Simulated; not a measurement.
# NaNiO2 (C2/m): probes of nuclei, edges and cores, part 2 of 3

Aim: for NaNiO2 (C2/m) in the cell below, make these runs: field gradients and densities at the nuclei; the cell as listed in the source, atoms relaxed; band edges over the zone; levels beside the band edges.

DFT r²SCAN, scalar-relativistic, plane waves, PAW.

## 3. The cell as listed in the source

input.yaml reads:

```yaml
crystal:
  lattice:
    - [-2.665, 1.43, 0.0]
    - [-2.665, -1.43, 0.0]
    - [1.4146814776, 0.0, 10.4719950758]
  atoms:
    - { symbol: Na, position: [-0.2500000004, -0.2500000004, 0.2499999992] }
    - { symbol: Ni, position: [0.0, 0.0, 0.0], spin: 0.92 }
    - { symbol: O, position: [0.1152163753, 0.1152163753, 0.4017931544] }
    - { symbol: O, position: [-0.6152163755, -0.6152163755, 0.0982068444] }
    - { symbol: Na, position: [0.2500000004, 0.2500000004, 0.7500000008] }
    - { symbol: Ni, position: [0.5, 0.5, 0.5], spin: -0.92 }
    - { symbol: O, position: [0.6152163755, 0.6152163755, 0.9017931556] }
    - { symbol: O, position: [-0.1152163753, -0.1152163753, 0.5982068456] }
basis:
  ecutwfc: 500
  ecutrho_ratio: 4
kpoints:
  mp_grid: { grid: [14, 14, 4] }
hamiltonian:
  xc: r2scan
scf:
  occupations: { method: gaussian, width: 0.05 }
output:
  forces: true
  stress: true
  eigenvalues: true
  populations: true
  efg:
    contact_densities: true
    quadrupole_moments_barn: { O: -0.02558, Na: 0.104, Ni: 0.162 }
magnetization:
  spin_polarized: true
relax:
  f_tol: 0.01
  max_steps: 40
```

Run with:

```
> dft run input.yaml --threads 8 --pin off --max-ram 22528MiB --backend cpu --events-out ev --progress --plain --runs-dir out
```

Standard output:

```text
Warning: output.stress: scf.convergence.dr2_threshold = 1e-7 eV (the SCF's general default) is looser than the 8e-10 eV advised for a printed stress (1e-10 eV for each atom of the cell: 8). What an SCF threshold leaves in a stress goes as its square root, and in the free energy as the threshold itself, and one threshold admits the most on a small cell: of the crystals measured, under no hybrid functional and no lock of the moments, on runs that ended without the residual-converged pass, on stresses that held no estimate of that error, the worst erred by over 100 MPa in a component at 1e-7 eV an atom and by under 5 at 1e-10. Every solve of this run answers to scf.convergence.dr2_threshold, and the tensor of one is reported: a single SCF on the reported geometry and on this run's grids (its basis.xc_grid and basis.ecutrho_ratio typed), with scf.convergence.dr2_threshold at 8e-10 eV or tighter, prints it and tightens no other solve. Else set scf.convergence.dr2_threshold to 8e-10 eV or tighter. The threshold is an SCF's pass mark: one that does not reach it within its budget of iterations ends unconverged, or closes short of it on a stop that the run arms, and scf.convergence.dr2_threshold's page says what that costs each kind of run
Warning: RAYON_NUM_THREADS=8 ignored (pool sized by the plan → 8); use --threads N
Engine: dft, x86_64-unknown-linux-gnu
Pseudopotentials: kind: paw
Pseudopotential: Na, paw, valence charge 9, recommended cutoff 500 eV (meta_gga), Na.paw
Pseudopotential: Ni, paw, valence charge 18, recommended cutoff 500 eV (meta_gga), Ni.paw
Pseudopotential: O, paw, valence charge 6, recommended cutoff 500 eV (meta_gga), O.paw
Functional definition: r2SCAN
  parameter k0 = 0.174
  parameter k1 = 0.065
  parameter a1 = 4.9479
  exchange = r2scan_x(k0 = k0, k1 = k1, a1 = a1)
  correlation = r2scan_c
Crystal: 8 atoms, lattice volume = 79.816 Å³
Basis set: ecut = 500 eV, 2031 PW (Γ), exchange–correlation on 96×96×320 points (64 copies of the dense FFT grid, shifted against one another)
Bands: 48, of which v1, the nominal top of the filled ones, is band 39 counted from 1 (38 counted from 0)
Symmetry: 4 space group operations
Space group: C2/m (ITA 12), of the structure as read, at distance tolerance 4.3e-5 Å
Magnetic group: BNS 12.63 (UNI 70), of the structure as read, at distance tolerance 4.3e-5 Å
k-points: 219 of 784
Non-local potential: Na, projectors of the file, l = 0: 3, l = 1: 2, l = 2: 1
Non-local potential: Ni, projectors of the file, l = 0: 3, l = 1: 2, l = 2: 3, l = 3: 1
Non-local potential: O, projectors of the file, l = 0: 2, l = 1: 2, l = 2: 1
PAW form: soft (Blöchl's): semilocal exchange-correlation on the pseudo side does not see the compensation charge
PAW frozen core: Na, regenerated for the run's functional (the file was generated under x = pbe(κ = 0.804, μ = 0.2195149727645171), c = pbe(β = 0.06672455060314922))
PAW frozen core: Ni, regenerated for the run's functional (the file was generated under x = pbe(κ = 0.804, μ = 0.2195149727645171), c = pbe(β = 0.06672455060314922))
PAW frozen core: O, regenerated for the run's functional (the file was generated under x = pbe(κ = 0.804, μ = 0.2195149727645171), c = pbe(β = 0.06672455060314922))
PAW one-centre angular grid: Na, 302 points (default); XC on 339 of its mesh's 2595 points in the sphere
PAW one-centre angular grid: Ni, 590 points (default); XC on 160 Gauss nodes
PAW one-centre angular grid: O, 302 points (default); XC on 160 Gauss nodes
Initial density: superposition of atomic densities (chi_scale 0.1, normalization cell, long waves kept (reshape's long-wave potential 0.11 eV rms))
Starting moments: Σ|m| = 1.84 μB on 2 of 8 sites
Starting magnetic order: antiferromagnet; a translation exchanges its spin sublattices: spin-degenerate at every k-point
Initial wavefunctions: pseudopotential atomic-orbital guess
Functional: x = r2scan, c = r2scan; τ floored in thin density (d = 2e-4 eV/Å³)
WARN: the translation (0.5, 0.5, 0.5) carries every atom to within crystal.symmetry.tolerance of an atom of its element with the starting moment reversed, but both spin channels are solved: site 4 translated lies 1.96e-9 (fractional; 1.69e-8 Å) from site 0 (counted from 0 in this solve's list of atoms, which can differ from the deck's where the deck declares a space group, asks for a supercell or sets defects), and one channel is solved only where every such distance is under 5.68e-14 (fractional). A two-channel solve makes about twice the Hamiltonian applications of a one-channel solve. Where the deck types every atom, coordinates typed digit for digit as the partner's plus the translation, between 0 and 1 (0.2553 and 0.7553), lie under that distance; relaxed ones, or ones converted from Cartesian, may not. crystal.symmetry.spin_inversion_symmetry: false solves both channels without this notice (see the input reference for what else it changes)
SCF iter   1: F=—  HF=-16941.095977 eV  |F-HF|=—  |Δ(HF+E_count)|=         —  Δρ=8.77e-2 (↑8.77e-2 ↓8.77e-2)  dr2=1.33e1  dr2_τ=2.49e-2  dr2_m=3.90e-1  M=0.000 μB ∫|m|=1.977 μB  β_m=0.30  ethr=3.10e-3  ⟨swp⟩=5.9  Hψ=71856  notcnv=0  defer=37
Mixer restart at iter 1: flushing history
preconditioner: auto → Kerker (q_TF=auto, 2.718 Å⁻¹)  [metal: Δε(μ)=0.003 eV  Ē_g=16.774 eV  σ=0.050 eV  W_gap=0.04  n_scr=32 (ndim 8)  ℏωp=31.7 eV  f_vac=0.000  D(μ)=1.94/eV (n_scr^D=6)]
spin=Collinear: Kerker preconditioning applied to the charge; magnetization (m = ρ↑ − ρ↓) channel mixes plain (no charge-response kernel on spin).
SCF iter   2: F=—  HF=-16942.165039 eV  |F-HF|=—  |Δ(HF+E_count)|=    1.07e0  Δρ=4.75e-2 (↑4.75e-2 ↓4.75e-2)  dr2=2.73e0  dr2_τ=5.23e-2  dr2_m=3.70e-1  M=0.000 μB ∫|m|=2.050 μB  β_m=0.30  ethr=3.10e-3  ⟨swp⟩=3.0  Hψ=43993  notcnv=0  defer=1574  κ⁻¹=1.0e0(r=1)
SCF iter   3: F=—  HF=-16942.689384 eV  |F-HF|=—  |Δ(HF+E_count)|=   5.24e-1  Δρ=3.09e-2 (↑3.09e-2 ↓3.09e-2)  dr2=1.30e0  dr2_τ=2.02e-2  dr2_m=1.83e-1  M=0.000 μB ∫|m|=2.088 μB  β_m=0.30  ethr=3.10e-3  ⟨swp⟩=2.0  Hψ=25796  notcnv=0  defer=1582  κ⁻¹=2.9e-2(r=2)
SCF iter   4: F=—  HF=-16942.972383 eV  |F-HF|=—  |Δ(HF+E_count)|=   2.83e-1  Δρ=8.61e-3 (↑8.61e-3 ↓8.61e-3)  dr2=2.98e-1  dr2_τ=1.36e-3  dr2_m=4.45e-3  M=-0.000 μB ∫|m|=2.168 μB  β_m=0.30  ethr=1.67e-3  ⟨swp⟩=3.0  Hψ=37885  notcnv=0  defer=1586  κ⁻¹=4.1e-3(r=3)
SCF iter   5: F=—  HF=-16942.959213 eV  |F-HF|=—  |Δ(HF+E_count)|=         —  Δρ=7.20e-3 (↑7.20e-3 ↓7.20e-3)  dr2=1.72e-1  dr2_τ=1.19e-3  dr2_m=6.59e-3  M=-0.000 μB ∫|m|=2.198 μB  β_m=0.30  ethr=3.82e-4  ⟨swp⟩=2.0  Hψ=25838  notcnv=0  defer=1580  κ⁻¹=4.1e-3(r=3)
SCF iter   6: F=—  HF=-16942.956292 eV  |F-HF|=—  |Δ(HF+E_count)|=   2.92e-3  Δρ=5.70e-3 (↑5.70e-3 ↓5.70e-3)  dr2=1.18e-1  dr2_τ=7.29e-4  dr2_m=4.79e-3  M=-0.000 μB ∫|m|=2.204 μB  β_m=0.30  ethr=2.21e-4  ⟨swp⟩=2.0  Hψ=23372  notcnv=0  defer=1580  κ⁻¹=5.6e-4(r=4)
SCF iter   7: F=—  HF=-16942.929377 eV  |F-HF|=—  |Δ(HF+E_count)|=   2.69e-2  Δρ=3.27e-3 (↑3.27e-3 ↓3.27e-3)  dr2=2.28e-2  dr2_τ=2.59e-4  dr2_m=1.70e-3  M=-0.000 μB ∫|m|=2.221 μB  β_m=0.30  ethr=1.51e-4  ⟨swp⟩=2.5  Hψ=31908  notcnv=0  defer=1580  κ⁻¹=5.8e-5(r=5)
SCF iter   8: F=—  HF=-16942.937009 eV  |F-HF|=—  |Δ(HF+E_count)|=   7.63e-3  Δρ=2.40e-3 (↑2.40e-3 ↓2.40e-3)  dr2=8.57e-3  dr2_τ=8.50e-5  dr2_m=8.52e-4  M=0.000 μB ∫|m|=2.214 μB  β_m=0.30  ethr=2.92e-5  ⟨swp⟩=2.0  Hψ=37235  notcnv=0  defer=1608  κ⁻¹=2.0e-6(r=6)
SCF iter   9: F=—  HF=-16942.940417 eV  |F-HF|=—  |Δ(HF+E_count)|=   3.41e-3  Δρ=9.70e-4 (↑9.70e-4 ↓9.70e-4)  dr2=1.51e-3  dr2_τ=2.57e-5  dr2_m=2.37e-4  M=-0.000 μB ∫|m|=2.209 μB  β_m=0.30  ethr=1.10e-5  ⟨swp⟩=2.1  Hψ=28994  notcnv=0  defer=1608  κ⁻¹=9.9e-7(r=7)
SCF iter  10: F=—  HF=-16942.939285 eV  |F-HF|=—  |Δ(HF+E_count)|=   1.13e-3  Δρ=6.11e-4 (↑6.11e-4 ↓6.11e-4)  dr2=3.63e-4  dr2_τ=4.49e-6  dr2_m=2.58e-5  M=-0.000 μB ∫|m|=2.205 μB  β_m=0.30  ethr=1.94e-6  ⟨swp⟩=2.2  Hψ=32142  notcnv=0  defer=1602  κ⁻¹=9.2e-7(r=8)
SCF iter  11: F=—  HF=-16942.940232 eV  |F-HF|=—  |Δ(HF+E_count)|=   9.46e-4  Δρ=4.56e-4 (↑4.56e-4 ↓4.56e-4)  dr2=3.18e-4  dr2_τ=1.86e-6  dr2_m=1.09e-5  M=-0.000 μB ∫|m|=2.204 μB  β_m=0.30  ethr=4.65e-7  ⟨swp⟩=2.0  Hψ=39663  notcnv=0  defer=1602  κ⁻¹=7.5e-6(r=8)
SCF iter  12: F=—  HF=-16942.940442 eV  |F-HF|=—  |Δ(HF+E_count)|=   2.11e-4  Δρ=2.10e-4 (↑2.10e-4 ↓2.10e-4)  dr2=7.68e-5  dr2_τ=5.89e-7  dr2_m=6.76e-6  M=-0.000 μB ∫|m|=2.204 μB  β_m=0.30  ethr=4.08e-7  ⟨swp⟩=2.3  Hψ=29874  notcnv=0  defer=1602  κ⁻¹=1.8e-6(r=8)
SCF iter  13: F=—  HF=-16942.940436 eV  |F-HF|=—  |Δ(HF+E_count)|=   5.83e-6  Δρ=5.36e-5 (↑5.36e-5 ↓5.36e-5)  dr2=2.89e-6  dr2_τ=1.43e-7  dr2_m=4.63e-7  M=-0.000 μB ∫|m|=2.203 μB  β_m=0.30  ethr=9.84e-8  ⟨swp⟩=2.2  Hψ=28805  notcnv=0  defer=1602  κ⁻¹=2.1e-6(r=8)
SCF iter  14: F=—  HF=-16942.940439 eV  |F-HF|=—  |Δ(HF+E_count)|=   2.68e-6  Δρ=5.13e-5 (↑5.13e-5 ↓5.13e-5)  dr2=4.42e-6  dr2_τ=4.50e-8  dr2_m=7.04e-8  M=-0.000 μB ∫|m|=2.203 μB  β_m=0.30  ethr=3.71e-9  ⟨swp⟩=2.0  Hψ=36758  notcnv=0  defer=1602  κ⁻¹=1.1e-6(r=8)
SCF iter  15: F=—  HF=-16942.940440 eV  |F-HF|=—  |Δ(HF+E_count)|=   6.45e-7  Δρ=1.69e-5 (↑1.69e-5 ↓1.69e-5)  dr2=3.49e-7  dr2_τ=9.34e-9  dr2_m=2.28e-8  M=-0.000 μB ∫|m|=2.203 μB  β_m=0.30  ethr=3.71e-9  ⟨swp⟩=2.0  Hψ=33372  notcnv=0  defer=1602  κ⁻¹=3.4e-6(r=8)
SCF iter  16: F=-16942.940440 eV  HF=-16942.940440 eV  |F-HF|=6.71e-8  |Δ(HF+E_count)|=   2.18e-7  Δρ=8.60e-6 (↑8.60e-6 ↓8.60e-6)  dr2=1.49e-7  dr2_τ=1.96e-9  dr2_m=4.66e-9  M=-0.000 μB ∫|m|=2.203 μB  ethr=4.47e-10  ⟨swp⟩=9.6  Hψ=83800  notcnv=0
SCF 1 converged in 16 iterations: F = -16942.940440 eV  dr2 = 1.49e-7
relax step   1: F+E_penalty+E_count = -16942.94043993 eV  Δ(F+E_penalty+E_count) = +0.000e0 eV  max|allowed force component| = 1.954e-1 eV/Å  Δτ_max = 0.0000 Å  (16 SCF iters, dr2 threshold 2.50e-6 eV, accepted)
[... 16 lines left out ...]
relax step   2: F+E_penalty+E_count = -16942.94384355 eV  Δ(F+E_penalty+E_count) = -3.404e-3 eV  max|allowed force component| = 9.112e-2 eV/Å  Δτ_max = 0.0059 Å  (8 SCF iters, dr2 threshold 2.39e-6 eV, accepted)
[... 14 lines left out ...]
relax step   3: F+E_penalty+E_count = -16942.94486036 eV  Δ(F+E_penalty+E_count) = -1.017e-3 eV  max|allowed force component| = 7.011e-3 eV/Å  Δτ_max = 0.0051 Å  (10 SCF iters, dr2 threshold 5.19e-7 eV, accepted)
[... 7 lines left out ...]
relax step   4: F+E_penalty+E_count = -16942.94486036 eV  Δ(F+E_penalty+E_count) = -1.113e-9 eV  max|allowed force component| = 7.016e-3 eV/Å  Δτ_max = 0.0000 Å  (2 SCF iters, accepted)
the translation (0.5, 0.5, 0.5) carries every atom to within crystal.symmetry.tolerance of an atom of its element with the starting moment reversed, but both spin channels are solved: site 0 translated lies 1.82e-8 (fractional; 7.03e-8 Å) from site 4 (counted from 0 in this solve's list of atoms, which can differ from the deck's where the deck declares a space group, asks for a supercell or sets defects), and one channel is solved only where every such distance is under 5.68e-14 (fractional). A two-channel solve makes about twice the Hamiltonian applications of a one-channel solve. Where the deck types every atom, coordinates typed digit for digit as the partner's plus the translation, between 0 and 1 (0.2553 and 0.7553), lie under that distance; relaxed ones, or ones converted from Cartesian, may not. crystal.symmetry.spin_inversion_symmetry: false solves both channels without this notice (see the input reference for what else it changes)
iter 1 solved again at ethr=3.12e-12 eV; its pass at ethr=3.10e-3 eV (dr2=2.43e-9 eV) is discarded
SCF iter   1: F=—  HF=-16942.944860 eV  |F-HF|=—  |Δ(HF+E_count)|=         —  Δρ=2.50e-6 (↑2.50e-6 ↓2.50e-6)  dr2=1.82e-9  dr2_τ=8.37e-11  dr2_m=3.41e-9  M=0.000 μB ∫|m|=2.196 μB  β_m=0.30  ethr=3.12e-12  ⟨swp⟩=2.0  Hψ=74331  notcnv=0
spin=Collinear: Resta preconditioning applied to the charge; magnetization (m = ρ↑ − ρ↓) channel mixes plain (no charge-response kernel on spin).
SCF iter   2: F=-16942.944860 eV  HF=-16942.944860 eV  |F-HF|=3.83e-9  |Δ(HF+E_count)|=   1.41e-9  Δρ=1.91e-6 (↑1.91e-6 ↓1.91e-6)  dr2=1.02e-9  dr2_τ=5.19e-11  dr2_m=1.93e-9  M=0.000 μB ∫|m|=2.196 μB  ethr=2.34e-12  ⟨swp⟩=1.9  Hψ=56958  notcnv=0
SCF 5 converged in 2 iterations: F = -16942.944860 eV  dr2 = 1.02e-9
SCF converged after 2 iterations
Stability not checked: this state was not tested for a lower state beside it, because the mixer in use, unlike msr1, does not test its closes by its own steps (another_mixer; see scf.mixing.algorithm and scf.lower_state_search)
Magnetization: 0.0000 μB (39.0000 up, 39.0000 down)
Absolute magnetization: 2.2057 μB (∫|ρ↑−ρ↓|, with the PAW one-centre terms)
Spin contamination: 1.0442 ħ² per cell (⟨S²⟩ above its minimum at these occupations)
Per-site moments (μB) at R_I (Å): [(1.4811805304644307e-10, 0.9656497799993874), (0.8463652866561873, 0.7875180983925676), (-0.05747950659101937, 0.7875180901817745), (0.057479503456160826, 0.7875180983925677), (1.4811814710950977e-10, 0.9656497799993871), (-0.8463652757331337, 0.7875180901817745), (0.05747950345616106, 0.7875180983925676), (-0.057479506591019275, 0.7875180901817748)]
Free energy (F): -16942.944860 eV
Harris-Foulkes:  -16942.944860 eV  (|F-HF|=3.83e-9)
Internal energy: -16942.944860 eV  (E = F + TS)
E sigma→0 (E₀):  -16942.944860 eV
Entropy (-TS):   -0.000000 eV (-0.000 meV/atom)
Fermi energy:    9.496663 eV
--- Per-component energies (eV) ---
  E_band       = -1279.238882
  E_kinetic    = 1497.391953
  E_local      = -12597.602989  (includes V_loc(G=0)·N_el)
  E_nonlocal   = 1696.677175
  E_hartree    = 5092.350092
  E_xc         = -524.175616
  E_vxc        = -764.488667  (∫ρ·V_xc dr)
  E_paw        = -4451.509538  (= ΣΔE_a)
  E_vpaw       = -1348.900712  (= ΣTr[D̂ρ^β])
  E_aug_tail   = 0.005035  (compensation charges beyond the density's cutoff)
  E_vtau       = 52.979584  (kinetic-family band-sum trace: ∫τ·v_τ [+ j·A + Jᵃ·Aᵃ] dr)
  E_ewald      = -7655.300536
  E_core_change = -0.780435  (= ΣΔE_core)
  E_smearing   = -0.000000  (= −TS)
  E_closure    = 0.000000  (closes the sum)
  Σ components = -16942.944860   (vs F -16942.944860, Δ=0.00e0)
--- Forces (eV/Å), atoms counted from 1 ---
  atom   1  Na    -0.00000007    -0.00000000     0.00000004
  atom   2  Ni     0.00000000     0.00000000     0.00000000
  atom   3  O      0.00701374     0.00000000    -0.00154119
  atom   4  O     -0.00701389    -0.00000000     0.00154075
  atom   5  Na     0.00000007     0.00000000    -0.00000004
  atom   6  Ni     0.00000000     0.00000000     0.00000000
  atom   7  O      0.00701389     0.00000000    -0.00154075
  atom   8  O     -0.00701374    -0.00000000     0.00154119
  max |Σ_I F_I| component: 0.00e0 eV/Å
--- Stress (GPa, compression-positive) ---
       -1.432979       0.000000      -0.553190
        0.000000      -4.824103       0.000000
       -0.553405       0.000000      -2.721205
  P = ⅓ Tr σ = -2.9928 GPa (-29.928 kbar)
--- PAW observables at the nuclei: V_zz in 10²¹ V/m², potentials from the cell's mean, atoms counted from 1 ---
  atom   1  Na V_zz =    -1.369711   η = 0.6030   by run symmetry: allowed   C_q = -3.4444 MHz
            electrostatic potential = -982.510642 V   contact ρ = 5893.307578 e/Å³   contact ρ_s (e/Å³): all electrons +0.000000, valence -0.000000
  atom   2  Ni V_zz =    -6.058255   η = 0.2352   by run symmetry: allowed   C_q = -23.7311 MHz
            electrostatic potential = -3566.419477 V   contact ρ = 130275.128487 e/Å³   contact ρ_s (e/Å³): all electrons -0.155373, valence +2.703460
  atom   3  O  V_zz =    -6.093467   η = 0.3120   by run symmetry: allowed   C_q = +3.7689 MHz
            electrostatic potential = -623.567635 V   contact ρ = 2152.655424 e/Å³   contact ρ_s (e/Å³): all electrons -0.786495, valence -0.879758
  atom   4  O  V_zz =    -6.093467   η = 0.3120   by run symmetry: allowed   C_q = +3.7689 MHz
            electrostatic potential = -623.567635 V   contact ρ = 2152.655424 e/Å³   contact ρ_s (e/Å³): all electrons +0.786495, valence +0.879758
  atom   5  Na V_zz =    -1.369711   η = 0.6030   by run symmetry: allowed   C_q = -3.4444 MHz
            electrostatic potential = -982.510642 V   contact ρ = 5893.307578 e/Å³   contact ρ_s (e/Å³): all electrons +0.000000, valence -0.000000
  atom   6  Ni V_zz =    -6.058255   η = 0.2352   by run symmetry: allowed   C_q = -23.7310 MHz
            electrostatic potential = -3566.419477 V   contact ρ = 130275.128487 e/Å³   contact ρ_s (e/Å³): all electrons +0.155373, valence -2.703460
  atom   7  O  V_zz =    -6.093467   η = 0.3120   by run symmetry: allowed   C_q = +3.7689 MHz
            electrostatic potential = -623.567635 V   contact ρ = 2152.655424 e/Å³   contact ρ_s (e/Å³): all electrons +0.786495, valence +0.879758
  atom   8  O  V_zz =    -6.093467   η = 0.3120   by run symmetry: allowed   C_q = +3.7689 MHz
            electrostatic potential = -623.567635 V   contact ρ = 2152.655424 e/Å³   contact ρ_s (e/Å³): all electrons -0.786495, valence -0.879758
--- Band table (eV; the first three rows and the last of 438) ---
  k-point 0 ↑: bands = ["-99.2646", "-97.6307", "-58.1845", "-58.1622", "-58.0500", "-56.9241", "-56.9124", "-55.8727", "-43.6816", "-43.6816", "-14.2146", "-14.1811", "-14.0268", "-14.0267", "-14.0246", "-14.0245", "-10.9481", "-10.6833", "-9.5439", "-9.2648", "2.8544", "3.4555", "3.7248", "3.8509", "4.4104", "4.8535", "6.0489", "6.2774", "6.7299", "7.1234", "7.2372", "7.2486", "7.3157", "7.4501", "7.4792", "7.6565", "7.7362", "8.1716", "9.3485", "10.6061", "11.2916", "11.5730", "13.7026", "15.6618", "16.3181", "17.6722", "19.3350", "19.8234"]
[... 3 lines left out ...]
--- Relaxed structure (4 steps of the walk, 4 accepted, 0 SCFs on fresh bases) ---
  F+E_penalty+E_count = -16942.94486036 eV   max|allowed force component| = 7.016e-3 eV/Å
  atoms:
    - { symbol: Na, position: [-0.25000000644283016, -0.25000000644283016, 0.2500000004056237] }
    - { symbol: Ni, position: [-1.926836107347283e-21, -1.926836107347265e-21, 3.106004628452361e-20] }
    - { symbol: O, position: [0.11511333201074847, 0.11511333201074847, 0.4028116324733081] }
    - { symbol: O, position: [-0.6151133349834752, -0.6151133349834752, 0.09718836975367674] }
    - { symbol: Na, position: [0.2500000064428302, 0.2500000064428302, 0.7499999995943762] }
    - { symbol: Ni, position: [0.5, 0.5, 0.5] }
    - { symbol: O, position: [0.6151133349834751, 0.6151133349834751, 0.9028116302463233] }
    - { symbol: O, position: [-0.11511333201074847, -0.11511333201074847, 0.597188367526692] }
--- Löwdin populations: 8 sites ---
  site symbol       q [e]    m [muB]
     0     Na      8.2519     0.0000
     1     Ni     16.7328     0.8386
     2      O      6.9308    -0.0778
     3      O      6.9308     0.0778
     4     Na      8.2519     0.0000
     5     Ni     16.7328    -0.8386
     6      O      6.9308     0.0778
     7      O      6.9308    -0.0778
  spilling = 0.003939 (of n_electrons = 78.000000)
```

Wall time 37 s (8 threads of AMD EPYC 9R45 (Zen 5), shared host); peak memory 2.6 GiB.

The steps of the relaxation:

```tsv
step	energy from step 1 (meV/atom)	largest force component (eV/Å)
1	0.0	0.195
2	-0.4	0.091
3	-0.6	0.007
4	-0.6	0.007
```

Step 1 is the start. The run keeps the 4 symmetry operations that it found, so it can't reach a distortion that breaks them.

Result: volume 9.977 Å³/atom, pressure -2.99 GPa, gap on the mesh 0.30 eV, moments in the atoms' spheres Ni 0.85, -0.85; O -0.06, 0.06 μB.

```tsv
site	Vzz (10²¹ V/m²)	η	isotope	CQ (MHz)
Na1	-1.370	0.60	23Na	-3.44
Ni2	-6.058	0.24	61Ni	-23.73
O3	-6.093	0.31	17O	3.77
O4	-6.093	0.31	17O	3.77
Na5	-1.370	0.60	23Na	-3.44
Ni6	-6.058	0.24	61Ni	-23.73
O7	-6.093	0.31	17O	3.77
O8	-6.093	0.31	17O	3.77
```

(Continued in part 3 of 3.)
